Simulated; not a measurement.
# Sn⁴⁺ in [Kr] 4d10: an all-electron calculation

What are the levels of the tin ion Sn4+, how large are its shells, and how does its energy divide?

The numbers are computed with a radial shooting solver on a logarithmic mesh, Libxc functionals (scalar-relativistic Kohn-Sham, TASK exchange with Perdew-Wang LDA correlation, spin-polarised, spherical densities, finite nucleus), except any that are marked as measured or tabulated.

## Step 1: Starting point

```
element            : tin (Z = 50)
charge             : +4
electrons          : 46
configuration      : [Kr] 4d10
nuclear rms radius : 4.6519 fm
```

Outer shells as boxes (Hund's rule):

Sn⁴⁺
```
[Kr] core
4d [↑↓][↑↓][↑↓][↑↓][↑↓]
```

## Step 2: The calculation

Input:

```text
Z 50
configuration [Kr] 4d10 5s0 5p0
relativity scalar-relativistic
functional task,pw
spin polarised
nucleus finite rms 4.6519 fm
c 137.035999084
```

What does the calculation give?

As calculated:

```
                        quantity                   value
                    total energy     -6173.28368 hartree
exchange-correlation share of it                  2.64 %
                            −T/E                  1.0439
          highest occupied level          4d, -68.505 eV
    most extended occupied level  4d up, <r> = 1.06 bohr
 radius at density 0.001 e/bohr³               2.72 bohr
    maxima of the radial density                       4
         ionisation energy, NIST         77.03 (exp.) eV
```

The radial density shows 4 maxima for 4 occupied principal shells. Relativity lifts −T/E to 1.044. Minus the highest eigenvalue, 68.505 eV, is 89 % of the tabulated ionisation energy (77.03 eV); the potential of a semilocal functional falls off too fast, so its top eigenvalue is too shallow. 

**Sources of the measured values.**

NIST reports: ionisation energy of Sn⁴⁺ 77.03 ± 0.04 eV.

Cost: the run behind this took 0.27 s on one thread (processor not recorded).
